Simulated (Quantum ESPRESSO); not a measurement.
# TePdSe under changes of volume

One of the cells (22.392 Å³/atom); the others are scaled copies at fixed shape and fractional positions:

```
Te Pd Se
1.0
     3.92744    0.00000    0.00000
    -1.96372    3.40126    0.00000
     0.00000    0.00000    5.02889
Te Pd Se
1 1 1
Cartesian
  0.0000 0.0000 3.6739
  0.0000 2.2675 0.0448
  1.9637 1.1338 1.3102
```

The cell comes from a database or a generator and needn't be the stable form of this composition.

| Property | Result |
| --- | --- |
| Program | Quantum ESPRESSO 7.5 |
| Functional | PBEsol |
| Potentials or basis | GBRV 1.5 PBEsol |
| Cutoff | 612 eV |
| Density cutoff | 4898 eV |
| k mesh | 8 × 8 × 5 |
| Occupations | fermi-dirac, width 0.05 eV |
| Spin | no spin polarisation |

```tsv
volume (Å³/atom)	energy over the lowest point (meV/atom)	pressure (GPa)	largest force (eV/Å)
21.049	11.13	4.4	0.787
21.497	2.23	1.8	0.561
21.945	0.00	-0.4	0.355
22.392	3.67	-2.4	0.259
22.840	12.56	-4.1	0.209
23.288	?	?	?
23.736	43.64	-7.0	0.414
```

Problem. What does the run at 23.288 Å³/atom give?

Solution. Energy over the lowest point 26.07 meV/atom; pressure -5.7 GPa; largest force 0.317 eV/Å.

Worked out: A Birch-Murnaghan fit of order 3 (a polynomial in V^(-2/3)) to the other rows has its minimum at 21.88 Å³/atom with B0 = V·E''(V) = 105 GPa and B' = 5.0 at fixed shape and positions, which overstates the stiffness. It gives 26.06 meV/atom at 23.288 Å³/atom, against the run's 26.07, and -dE/dV = -5.6 GPa, against -5.7.

Energies are extrapolated to zero smearing.

Cost: 7 timed runs behind this (PBEsol single point; inputs of 3 atoms) needed 20 to 26 s of wall time each (median 21 s), on 2 MPI ranks of Arm Neoverse V2. Launch command: `OMP_NUM_THREADS=1 mpirun -n 2 pw.x -nk 2 -in pw.in > pw.out`. The hosts were shared with other jobs.
